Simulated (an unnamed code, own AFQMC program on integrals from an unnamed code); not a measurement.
# CH3Ge+ (singlet): quantum Monte Carlo beside coupled cluster, cc-pVTZ, part 2 of 2

unnamed code, Gaussian basis, and an in-house AFQMC program on its integrals; all values are calculated; cc-pVTZ, frozen cores. The steps go on from the part before.

### 13 Phaseless AFQMC, single-determinant trial on RHF

It reads the integrals that the CCSD(T) run on this determinant wrote.

On the command line:

```
> afqmc ham --method phaseless --trial hf --walkers 1000 --populations 20 --least-time 40 --time-step 0.005 --steps-per-block 20 --equilibration-blocks 112 --max-blocks 4000 --target-error 0.0009500000000000001 --factor-cut 1e-05 --seed 4085 --taylor-order 6
```

The program printed:

```text
orbitals 100  electrons 5 5  factors 636 of 682
reference energy -2114.63562158 Eh
CCSD correlation -0.27403060 Eh in 16 cycles, weight of the determinant in the CISD state 0.7608
energy of the start -2114.635622 Eh
 block  time / (1/Eh)  mean weight  energy / Eh
     1     0.100  1.0010  -2114.698717
     2     0.200  1.0019  -2114.740409
     3     0.300  1.0020  -2114.771139
     4     0.400  1.0020  -2114.794897
     5     0.500  1.0009  -2114.812563
     6     0.600  1.0013  -2114.826036
     7     0.700  1.0003  -2114.837537
     8     0.800  0.9999  -2114.847851
     9     0.900  1.0010  -2114.857608
    10     1.000  1.0006  -2114.863870
    32     3.200  0.9992  -2114.918182
    63     6.300  0.9997  -2114.928596
    94     9.400  1.0001  -2114.929484
   125    12.500  0.9997  -2114.925354
   156    15.600  1.0003  -2114.929038
   187    18.700  0.9997  -2114.929115
   218    21.800  1.0000  -2114.941049
   249    24.900  1.0003  -2114.952262
   280    28.000  1.0002  -2114.919901
   311    31.100  0.9993  -2114.927506
   342    34.200  1.0003  -2114.921905
   373    37.300  1.0001  -2114.924756
   404    40.400  0.9999  -2114.929001
   435    43.500  1.0006  -2114.926863
   466    46.600  1.0007  -2114.916060
   497    49.700  0.9999  -2114.922183
   528    52.800  1.0001  -2114.907527
   559    55.900  1.0003  -2114.936620
   590    59.000  1.0006  -2114.920579
   621    62.100  0.9991  -2114.935908
   652    65.200  0.9994  -2114.922815
   683    68.300  0.9998  -2114.929297
   714    71.400  1.0006  -2114.926506
   745    74.500  0.9996  -2114.934062
   776    77.600  1.0013  -2114.920245
   807    80.700  1.0002  -2114.910746
   838    83.800  0.9999  -2114.918667
   869    86.900  1.0001  -2114.943324
   900    90.000  0.9994  -2114.926262
   931    93.100  0.9997  -2114.927566
   962    96.200  1.0002  -2114.926343
   993    99.300  1.0004  -2114.925011
  1024   102.400  0.9999  -2114.932824
  1055   105.500  1.0003  -2114.921493
  1086   108.600  0.9999  -2114.915274
  1117   111.700  0.9996  -2114.921679
  1148   114.800  1.0002  -2114.927882
  1179   117.900  1.0001  -2114.978395
  1210   121.000  0.9997  -2114.918401
  1241   124.100  1.0003  -2114.915730
  1272   127.200  1.0000  -2114.921913
error from the spread of 20 populations
energy -2114.926329 +/- 0.000941 Eh
```

Hardware: 1 × NVIDIA H100 80GB HBM3 with 2 threads of AMD EPYC 7R13 (Zen 3), shared host.

Energy -57550.0772 ± 0.0256 eV. Caveats: constraint bias not in the error.

### 14 Free-projection AFQMC, CISD trial on RHF

It reads the integrals that the CCSD(T) run on this determinant wrote.

On the command line:

```
> afqmc ham --method free --trial cisd --walkers 1000 --time-step 0.03 --max-blocks 4000 --target-error 0.00038 --factor-cut 1e-05 --seed 2713 --times 0,0.21,0.42,0.81,1.2,1.8,2.4,3 --taylor-order 8
```

The program printed:

```text
orbitals 100  electrons 5 5  factors 636 of 682
reference energy -2114.63562158 Eh
CCSD correlation -0.27403060 Eh in 16 cycles, weight of the determinant in the CISD state 0.7608
repeat  energy at the last time / Eh  error
    10  -2114.926279  0.000624
    20  -2114.925774  0.000585
    30  -2114.925285  0.000595
    40  -2114.925521  0.000551
    50  -2114.925681  0.000518
    60  -2114.925762  0.000474
    70  -2114.925677  0.000429
    80  -2114.925521  0.000403
    90  -2114.925591  0.000391
   100  -2114.925549  0.000368
time / (1/Eh)  energy / Eh  error  mean overlap
  0.00  -2114.909605  0.000111  1.3153
  0.21  -2114.916494  0.000121  1.3140
  0.42  -2114.919660  0.000121  1.3134
  0.81  -2114.922460  0.000150  1.3099
  1.20  -2114.923542  0.000188  1.3142
  1.80  -2114.924708  0.000214  1.3212
  2.40  -2114.924977  0.000278  1.3355
  3.00  -2114.925558  0.000365  1.3480
energy -2114.925558 +/- 0.000365 Eh
```

Energy -57550.0562 ± 0.0099 eV. Caveats: remainder of the start not in the error.

### 15 UHF

The input, in.yaml:

```yaml
crystal:
  periodic: [false, false, false]
  atoms:
    - {symbol: Ge, position_ang: [-0.010779, 0.032151, 0.310414]}
    - {symbol: C, position_ang: [0.050474, -0.062529, -1.571171]}
    - {symbol: H, position_ang: [0.350811, -1.472587, 0.652420]}
    - {symbol: H, position_ang: [-0.400886, -0.903724, -2.097076]}
    - {symbol: H, position_ang: [0.225451, 0.804390, -2.203997]}
basis:
  gaussian: {orbitals: cc-pVTZ}
total_charge: 1
magnetization: {spin_polarized: true, initial_magnetization: 0}
hamiltonian: {xc: hf}
output: {orbitals: {seedname: orbitals}}
```

On the command line:

```
> dft run in.yaml --threads 1 --pin off --events-out ev --progress --plain --max-ram 16896MiB --backend cuda --devices 0, --max-vram 18GiB
```

The program printed, shortened:

```text
Functional definition: HF
  name "HF"
  cite "Fock, Z. Phys. 61, 126 (1930) doi:10.1007/BF01340294"
  parent pbe
[...]
864 factors; their error is unknown
[...]
mean field -57543.02110246 eV, -2114.6670214547 hartree, gradient 1.3e-5 eV, S^2 0.913794; 5 other end points of the search recorded, 0 dependent functions left out
reference -57543.02110246 eV, -2114.6670214547 hartree; 20, 20 occupied and 95, 95 virtual orbitals, 864 factors
Total energy: -57543.02110246 eV, -2114.6670214547 hartree
```

It took 4 s on 1 × NVIDIA H100 80GB HBM3 with 1 thread of AMD EPYC 7R13 (Zen 3), shared host; peak host memory 1.9 GiB.

From the report: ⟨S²⟩ of the determinant 0.914 (pure singlet: 0.00). The determinant is far from a pure spin state, so its energy mixes those of several spin states (harmless only where they are near-degenerate, as at dissociation).

### 16 CCSD(T) on UHF

Edit in.yaml of step 15 so:

```diff
@@ -12,3 +12,2 @@
 magnetization: {spin_polarized: true, initial_magnetization: 0}
-hamiltonian: {xc: hf}
-output: {orbitals: {seedname: orbitals}}
+correlation: {method: ccsd_t, electrons: outside_noble_gas, hamiltonian_folder: ham}
```

Same command.

The program printed, shortened:

```text
Functional definition: HF
  name "HF"
  cite "Fock, Z. Phys. 61, 126 (1930) doi:10.1007/BF01340294"
  parent pbe
[...]
682 factors; integrals over basis functions are off by at most 1.1e-3 eV
[...]
mean field -57543.02178117 eV, -2114.6670463970 hartree, gradient 1.7e-6 eV, S^2 0.913795; 9 other end points of the search recorded, 0 dependent functions left out
determinant -57543.02178117 eV, -2114.6670463970 hartree, with singles and doubles -57549.79423035 eV, -2114.9159293137 hartree
determinant -57541.75170882 eV, -2114.6203720991 hartree, with singles and doubles -57548.86686755 eV, -2114.8818493593 hartree
determinant -57540.40331805 eV, -2114.5708196521 hartree, with singles and doubles -57547.84335504 eV, -2114.8442359684 hartree
determinant -57542.16666830 eV, -2114.6356215787 hartree, with singles and doubles -57549.75142992 eV, -2114.9143564269 hartree
determinant -57543.02178117 eV, -2114.6670463970 hartree, with singles and doubles -57549.70439359 eV, -2114.9126278739 hartree
determinant -57542.16666830 eV, -2114.6356215787 hartree, with singles and doubles -57549.62342063 eV, -2114.9096521724 hartree
15 core orbitals not correlated: weight in the atoms' cores, before any rotation towards them, 0.999 or more for the frozen orbitals, at most 0.000 for the correlated occupied ones
reference -57543.02178117 eV, -2114.6670463970 hartree; 5, 5 occupied and 95, 95 virtual orbitals, 682 factors
second order -5.77214296 eV of doubles, -0.00000000 eV of singles
cycle   1  -6.68261234 eV  change    8.0e-8 eV  update   5.2e-6
perturbative correction -0.26578570 eV, -0.0097674443 hartree
Total energy: -57549.97017921 eV, -2114.9223953152 hartree
```

Run time: 7.5 s. Hardware: 1 × NVIDIA H100 80GB HBM3 with 1 thread of AMD EPYC 7R13 (Zen 3), shared host; peak host memory 1.9 GiB.

From the report: ⟨S²⟩ of the determinant 0.914 (pure singlet: 0.00); correlation -6.9484 eV; T1 0.044; largest double amplitude 0.07. The determinant is far from a pure spin state, so its energy mixes those of several spin states (harmless only where they are near-degenerate, as at dissociation).

This run also writes the integrals to the folder ham.

### 17 CCSDT(Q) on UHF

Edit in.yaml of step 16 so:

```diff
@@ -12,2 +12,2 @@
 magnetization: {spin_polarized: true, initial_magnetization: 0}
-correlation: {method: ccsd_t, electrons: outside_noble_gas, hamiltonian_folder: ham}
+correlation: {method: ccsdt_q, electrons: outside_noble_gas}
```

Launched as before.

The program printed, shortened:

```text
Functional definition: HF
  name "HF"
  cite "Fock, Z. Phys. 61, 126 (1930) doi:10.1007/BF01340294"
  parent pbe
[...]
1409 factors; integrals over basis functions are off by at most 2.0e-7 eV
[...]
mean field -57543.02181557 eV, -2114.6670476611 hartree, gradient 2.6e-6 eV, S^2 0.913795; 9 other end points of the search recorded, 0 dependent functions left out
determinant -57543.02181557 eV, -2114.6670476611 hartree, with singles and doubles -57549.79428771 eV, -2114.9159314216 hartree
determinant -57541.75174446 eV, -2114.6203734087 hartree, with singles and doubles -57548.86692084 eV, -2114.8818513180 hartree
determinant -57540.40335337 eV, -2114.5708209502 hartree, with singles and doubles -57547.84342119 eV, -2114.8442383996 hartree
determinant -57542.16670064 eV, -2114.6356227671 hartree, with singles and doubles -57549.75149036 eV, -2114.9143586483 hartree
determinant -57543.02181557 eV, -2114.6670476611 hartree, with singles and doubles -57549.70441655 eV, -2114.9126287175 hartree
determinant -57542.16670064 eV, -2114.6356227671 hartree, with singles and doubles -57549.62344273 eV, -2114.9096529844 hartree
15 core orbitals not correlated: weight in the atoms' cores, before any rotation towards them, 0.999 or more for the frozen orbitals, at most 0.000 for the correlated occupied ones
reference -57543.02181557 eV, -2114.6670476611 hartree; 5, 5 occupied and 95, 95 virtual orbitals, 1409 factors
second order -5.77217005 eV of doubles, -0.00000000 eV of singles
cycle   1  -6.33797194 eV  change   -5.7e-1 eV  update   7.8e-2
[...]
cycle  38  -7.05218762 eV  change   -1.5e-7 eV  update   4.3e-7
perturbative correction -0.04447507 eV, -0.0016344286 hartree
Total energy: -57550.11847826 eV, -2114.9278452047 hartree
```

Run time: 21 s. Hardware: 1 × NVIDIA H100 80GB HBM3 with 1 thread of AMD EPYC 7R13 (Zen 3), shared host; peak host memory 1.9 GiB.

From the report: ⟨S²⟩ of the determinant 0.914 (pure singlet: 0.00); correlation -7.0967 eV; T1 0.096; largest double amplitude 0.26. The determinant is far from a pure spin state, so its energy mixes those of several spin states (harmless only where they are near-degenerate, as at dissociation).

### 18 Phaseless AFQMC, CISD trial on UHF

It reads the integrals that the CCSD(T) run on this determinant wrote.

On the command line:

```
> afqmc ham --method phaseless --trial cisd --walkers 1000 --populations 20 --least-time 60 --time-step 0.005 --steps-per-block 50 --equilibration-blocks 28 --max-blocks 4000 --target-error 0.00019 --factor-cut 1e-05 --start spin_pure --seed 5113 --release-times 0.24,0.51,0.99,1.62,2.4 --release-step 0.03 --release-every 3 --taylor-order 6
```

The program printed:

```text
orbitals 100  electrons 5 5  factors 636 of 682
reference energy -2114.66704640 Eh
CCSD correlation -0.24558164 Eh in 18 cycles, weight of the determinant in the CISD state 0.8500
energy of the start -2114.877383 Eh
 block  time / (1/Eh)  mean weight  energy / Eh
     1     0.250  1.0002  -2114.895828
     2     0.500  0.9996  -2114.906759
     3     0.750  1.0005  -2114.913184
     4     1.000  1.0012  -2114.918787
     5     1.250  0.9998  -2114.921282
     6     1.500  1.0004  -2114.923836
     7     1.750  0.9998  -2114.924120
     8     2.000  0.9995  -2114.924421
     9     2.250  1.0002  -2114.924295
    10     2.500  1.0001  -2114.926031
    11     2.750  0.9997  -2114.924316
    16     4.000  1.0006  -2114.924368
    21     5.250  1.0007  -2114.926325
    26     6.500  1.0001  -2114.926685
    31     7.750  1.0001  -2114.927107
    36     9.000  0.9990  -2114.927047
    41    10.250  0.9998  -2114.926842
    46    11.500  1.0002  -2114.927814
    51    12.750  0.9999  -2114.925930
    56    14.000  0.9994  -2114.926528
    61    15.250  1.0000  -2114.926832
    66    16.500  0.9998  -2114.924925
    71    17.750  0.9999  -2114.927074
    76    19.000  1.0000  -2114.929174
    81    20.250  1.0006  -2114.928919
    86    21.500  1.0006  -2114.927906
    91    22.750  1.0002  -2114.927058
    96    24.000  1.0000  -2114.927298
   101    25.250  1.0002  -2114.927755
   106    26.500  1.0002  -2114.927281
   111    27.750  1.0006  -2114.926080
   116    29.000  0.9999  -2114.926205
   121    30.250  0.9987  -2114.928419
   126    31.500  1.0002  -2114.926397
   131    32.750  1.0000  -2114.928898
   136    34.000  0.9999  -2114.927843
   141    35.250  1.0002  -2114.926509
   146    36.500  1.0004  -2114.927454
   151    37.750  1.0007  -2114.926079
   156    39.000  0.9999  -2114.925979
   161    40.250  1.0004  -2114.927732
   166    41.500  0.9997  -2114.927247
   171    42.750  0.9994  -2114.926210
   176    44.000  0.9996  -2114.926315
   181    45.250  1.0004  -2114.926858
   186    46.500  0.9999  -2114.925924
   191    47.750  1.0004  -2114.929862
   196    49.000  1.0006  -2114.927051
   201    50.250  0.9991  -2114.927672
   206    51.500  1.0002  -2114.927195
error from the spread of 20 populations
released: time / (1/Eh)  energy / Eh  error  mean overlap
  0.24  -2114.927371  0.000137  0.9981
  0.51  -2114.927836  0.000433  0.9965
  0.99  -2114.928240  0.000201  0.9891
  1.62  -2114.928544  0.000264  0.9747
  2.40  -2114.928341  0.000393  0.9748
energy -2114.926963 +/- 0.000189 Eh
```

Energy -57550.0945 ± 0.0051 eV. Caveats: constraint bias not in the error.

### 19 Phaseless AFQMC, single-determinant trial on UHF

It reads the integrals that the CCSD(T) run on this determinant wrote.

On the command line:

```
> afqmc ham --method phaseless --trial hf --walkers 1000 --populations 20 --least-time 40 --time-step 0.005 --steps-per-block 20 --equilibration-blocks 112 --max-blocks 4000 --target-error 0.0009500000000000001 --factor-cut 1e-05 --start spin_pure --seed 4085 --taylor-order 6
```

The program printed:

```text
orbitals 100  electrons 5 5  factors 636 of 682
reference energy -2114.66704640 Eh
CCSD correlation -0.24558164 Eh in 18 cycles, weight of the determinant in the CISD state 0.8500
energy of the start -2114.671202 Eh
 block  time / (1/Eh)  mean weight  energy / Eh
     1     0.100  1.0009  -2114.734010
     2     0.200  1.0019  -2114.774668
     3     0.300  1.0017  -2114.803731
     4     0.400  1.0019  -2114.827219
     5     0.500  1.0007  -2114.842409
     6     0.600  1.0013  -2114.856352
     7     0.700  1.0001  -2114.866645
     8     0.800  1.0000  -2114.877135
     9     0.900  1.0008  -2114.885890
    10     1.000  1.0006  -2114.890048
    14     1.400  0.9998  -2114.903962
    27     2.700  0.9992  -2114.920057
    40     4.000  0.9991  -2114.937320
    53     5.300  0.9991  -2114.924351
    66     6.600  0.9996  -2114.936189
    79     7.900  1.0001  -2114.937037
    92     9.200  0.9995  -2114.924822
   105    10.500  0.9999  -2114.932131
   118    11.800  0.9994  -2114.925318
   131    13.100  0.9999  -2114.928720
   144    14.400  1.0003  -2114.924855
   157    15.700  1.0001  -2114.923386
   170    17.000  1.0005  -2114.913594
   183    18.300  1.0011  -2114.929155
   196    19.600  0.9983  -2114.925131
   209    20.900  1.0008  -2114.931136
   222    22.200  1.0005  -2114.933789
   235    23.500  1.0002  -2114.928689
   248    24.800  1.0001  -2114.930552
   261    26.100  1.0005  -2114.938971
   274    27.400  0.9998  -2114.925363
   287    28.700  1.0008  -2114.921417
   300    30.000  1.0006  -2114.915221
   313    31.300  1.0002  -2114.923859
   326    32.600  1.0002  -2114.921738
   339    33.900  1.0003  -2114.925287
   352    35.200  0.9998  -2114.926543
   365    36.500  0.9997  -2114.927331
   378    37.800  0.9997  -2114.925376
   391    39.100  0.9993  -2114.938859
   404    40.400  1.0002  -2114.927473
   417    41.700  0.9990  -2114.929115
   430    43.000  1.0003  -2114.927266
   443    44.300  0.9999  -2114.927121
   456    45.600  0.9998  -2114.924888
   469    46.900  1.0010  -2114.936408
   482    48.200  0.9995  -2114.920914
   495    49.500  1.0004  -2114.928903
   508    50.800  0.9992  -2114.925010
   521    52.100  1.0000  -2114.922447
error from the spread of 20 populations
energy -2114.925145 +/- 0.000944 Eh
```

Hardware: 1 × NVIDIA H100 80GB HBM3 with 2 threads of AMD EPYC 7R13 (Zen 3), shared host.

Energy -57550.0450 ± 0.0257 eV. Caveats: constraint bias not in the error.

### 20 Free-projection AFQMC, CISD trial on UHF

It reads the integrals that the CCSD(T) run on this determinant wrote.

On the command line:

```
> afqmc ham --method free --trial cisd --walkers 1000 --time-step 0.03 --max-blocks 4000 --target-error 0.00038 --factor-cut 1e-05 --seed 2713 --times 0,0.21,0.42,0.81,1.2,1.8,2.4,3 --taylor-order 8
```

The program printed:

```text
orbitals 100  electrons 5 5  factors 636 of 682
reference energy -2114.66704640 Eh
CCSD correlation -0.24558164 Eh in 18 cycles, weight of the determinant in the CISD state 0.8500
repeat  energy at the last time / Eh  error
    10  -2114.924142  0.000442
    20  -2114.923933  0.000311
    30  -2114.923916  0.000253
time / (1/Eh)  energy / Eh  error  mean overlap
  0.00  -2114.912679  0.000093  1.1771
  0.21  -2114.918152  0.000098  1.1777
  0.42  -2114.920559  0.000104  1.1773
  0.81  -2114.922460  0.000115  1.1719
  1.20  -2114.923486  0.000179  1.1643
  1.80  -2114.923794  0.000160  1.1645
  2.40  -2114.923964  0.000223  1.1711
  3.00  -2114.923935  0.000245  1.1732
energy -2114.923935 +/- 0.000245 Eh
```

Energy -57550.0121 ± 0.0067 eV. Caveats: remainder of the start not in the error; start is not spin pure.

### 21 All levels side by side

On the RHF determinant, counted from CCSDT(Q) (a yardstick, not exact):

```
                                                              level  energy (eV)  from CCSDT(Q) (kcal/mol)  statistical error (kcal/mol)
                                                                 HF  -57542.1667                   +183.76
                                                                MP2  -57548.4964                    +37.79
                                                               CCSD  -57549.6234                    +11.80
                                                            CCSD(T)  -57550.0623                     +1.68
                                                           CCSDT(Q)  -57550.1351                      0.00
              Phaseless AFQMC, CISD trial, step 0.005, 1000 walkers  -57550.0645                     +1.63                          0.16
Phaseless AFQMC, single-determinant trial, step 0.005, 1000 walkers  -57550.0772                     +1.33                          0.59
         Free-projection AFQMC, CISD trial, step 0.03, 1000 walkers  -57550.0562                     +1.82                          0.23
```

On the UHF determinant, counted from CCSDT(Q) (a yardstick, not exact):

```
                                                              level  energy (eV)  from CCSDT(Q) (kcal/mol)  statistical error (kcal/mol)
                                                                 HF  -57543.0218                   +163.65
                                                                MP2  -57548.7939                    +30.54
                                                               CCSD  -57549.7044                     +9.55
                                                            CCSD(T)  -57549.9702                     +3.42
                                                           CCSDT(Q)  -57550.1185                      0.00
              Phaseless AFQMC, CISD trial, step 0.005, 1000 walkers  -57550.0945                     +0.55                          0.12
Phaseless AFQMC, single-determinant trial, step 0.005, 1000 walkers  -57550.0450                     +1.69                          0.59
         Free-projection AFQMC, CISD trial, step 0.03, 1000 walkers  -57550.0121                     +2.45                          0.15
```

The functionals' totals stand on their own zeros and serve differences with other points: PBE -57584.065 eV; r2SCAN -57593.213 eV; PBE0 -57585.627 eV; B3LYP -57595.603 eV; wB97M-V -57590.283 eV; B2PLYP -57581.880 eV.

### 22 What came out

What follows sums up all 2 parts.

```
                                                      quantity                  value
                                  CCSD(T) on RHF from CCSDT(Q)         +1.68 kcal/mol
              Phaseless AFQMC, CISD trial on RHF from CCSDT(Q)  +1.63 ± 0.16 kcal/mol
Phaseless AFQMC, single-determinant trial on RHF from CCSDT(Q)  +1.33 ± 0.59 kcal/mol
        Free-projection AFQMC, CISD trial on RHF from CCSDT(Q)  +1.82 ± 0.23 kcal/mol
                                  CCSD(T) on UHF from CCSDT(Q)         +3.42 kcal/mol
              Phaseless AFQMC, CISD trial on UHF from CCSDT(Q)  +0.55 ± 0.12 kcal/mol
Phaseless AFQMC, single-determinant trial on UHF from CCSDT(Q)  +1.69 ± 0.59 kcal/mol
        Free-projection AFQMC, CISD trial on UHF from CCSDT(Q)  +2.45 ± 0.15 kcal/mol
```

On RHF the phaseless walk with the CISD trial lies +1.63 kcal/mol from CCSDT(Q), 10 times its error bar. Free projection has no constraint; at the last time it gives +1.82 ± 0.23 kcal/mol. On UHF the phaseless walk with the CISD trial lies +0.55 kcal/mol from CCSDT(Q), 5 times its error bar. Free projection has no constraint; at the last time it gives +2.45 ± 0.15 kcal/mol, and from a start that isn't spin pure other spins can mix in. Error bars are statistical and leave out the constraint, the time step and what remains of the start.
